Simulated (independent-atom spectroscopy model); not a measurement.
# Zr2AlC: spectra and optical constants from atomic data

What would one expect for Zr2AlC? Wanted: its core-loss edges and its X-ray refractive index.

Method: independent atoms, textbook formulas over atomic cross sections; no chemical shifts or fine structure; level and line energies, yields and scattering factors come from tables; computed with independent-atom spectroscopy model, version 2.

## (1) The sample

```
formula          : Zr2AlC
density          : 5.285 g/cm³ (from a DFT-relaxed cell)
molar mass       : 221.44 g/mol
atoms per volume : 57.5 per nm³
```

| element | atoms (%) | mass (%) |
| --- | --- | --- |
| Zr | 50.0 | 82.4 |
| Al | 25.0 | 12.2 |
| C | 25.0 | 5.4 |

## (2) EELS edges

Model: core-loss signal of a thin specimen = atoms x partial cross section (first Born, Dirac-Hartree-Slater continuum), each subshell from its own tabulated edge; single scattering, no white lines; K, p, d and f edges from 35 to 3200 eV, the lower partner alone where a pair is split widely.

The inputs of this calculation:

```json
{
  "elements": ["Zr", "Al", "C"],
  "counts": [2, 1, 1],
  "density": 5.285,
  "beam_energy": 100,
  "collection_angle": 20,
  "window": 100
}
```

Units: density in g/cm³, beam_energy in keV, collection_angle in mrad, window in eV.

Values from the result record (blanks as "-"):

```text
{
  "status": "converged",
  "edge_element": ["Al", "Zr", "C", "Zr", "Al", "Zr"],
  "edge_name": ["L23", "M45", "K", "M23", "K", "L3"],
  "edge_energy [eV]": [72.5, 178.8, 284.2, 329.8, 1559.0, 2223.0],
  "edge_cross_section [b]": [188790.0, 57759.0, 7705.6, 5955.7, 142.03, 105.52],
  "edge_signal [% of strongest]": [100.0, 61.188, 4.0816, 6.3093, 0.075232, 0.11179]
}
```

Spectrum (EELS); heights are relative areas.

```
Al L23 72.50       100 ################################
Zr M45 178.8      61.2 ##############################
   C K 284.2      4.08 ###################
Zr M23 329.8      6.31 #####################
   Al K 1559    0.0752 ###
  Zr L3 2223     0.112 ####
```
(bars on a logarithmic scale, % of the strongest)

## (3) δ and β against photon energy

Model: refractive index n = 1 - delta + i beta from Henke atomic scattering factors, independent atoms (rough under about 100 eV); 1/e length of the intensity, critical angle sqrt(2 delta) where beta is under 0.3 delta.

The inputs of this calculation:

```json
{
  "elements": ["Zr", "Al", "C"],
  "counts": [2, 1, 1],
  "density": 5.285,
  "photon_energy": [91.84, 131.0, 277.0, 392.4, 1770.0, 1830.0, 4510.8, 6403.8, 12398.4, 22162.9]
}
```

Units: density in g/cm³, photon_energy in eV.

Values from the result record (blanks as "-"):

```text
{
  "status": "converged",
  "delta": [0.031796, 0.015652, 0.0036725, 0.0033916, 0.00025616, 0.00023824, 4.8455e-05, 2.4042e-05, 6.2713e-06, 1.9779e-06],
  "beta": [0.010492, 0.0074551, 0.0051288, 0.0031201, 3.8454e-05, 3.4278e-05, 6.3207e-06, 1.7289e-06, 1.448e-07, 1.0945e-07],
  "attenuation_length [um]": [0.10239, 0.10103, 0.069448, 0.080586, 1.4496, 1.5729, 3.4605, 8.9113, 54.958, 40.673],
  "critical_angle [deg]": ["-", "-", "-", "-", 1.2969, 1.2507, 0.56404, 0.3973, 0.20292, 0.11396],
  "electron_density [1/A^3]": 1.423
}
```

As a table, with the wavelength and the ratio β/δ:

| energy (eV) | λ (nm) | δ | β | β/δ | 1/e length (μm) |
| --- | --- | --- | --- | --- | --- |
| 91.840 | 13.50 | 0.0318 | 0.0105 | 0.33 | 0.102 |
| 131.00 | 9.464 | 0.0157 | 0.00746 | 0.48 | 0.101 |
| 277.00 | 4.476 | 0.00367 | 0.00513 | 1.4 | 0.0694 |
| 392.40 | 3.160 | 0.00339 | 0.00312 | 0.92 | 0.0806 |
| 1770.0 | 0.7005 | 2.56e-04 | 3.85e-05 | 0.15 | 1.45 |
| 1830.0 | 0.6775 | 2.38e-04 | 3.43e-05 | 0.14 | 1.57 |
| 4510.8 | 0.2749 | 4.85e-05 | 6.32e-06 | 0.13 | 3.46 |
| 6403.8 | 0.1936 | 2.40e-05 | 1.73e-06 | 0.072 | 8.91 |
| 12398 | 0.1000 | 6.27e-06 | 1.45e-07 | 0.023 | 55.0 |
| 22163 | 0.05594 | 1.98e-06 | 1.09e-07 | 0.055 | 40.7 |

## (4) Summary of results

```
              quantity               value
   strongest loss edge    Al L23, 72.50 eV
      δ, β at 22163 eV  1.98e-06, 1.09e-07
1/e length at 22163 eV             40.7 μm
  critical angle there              0.114°
```

What this shows: In the loss spectrum the strongest is Al L23 at 72.50 eV; Al gives 58 % of the summed signal with 25 % of the atoms. The 1/e length at 22163 eV is 400 times that at 91.84 eV. Independent atoms give no chemical shifts, near-edge structure or detector effects.
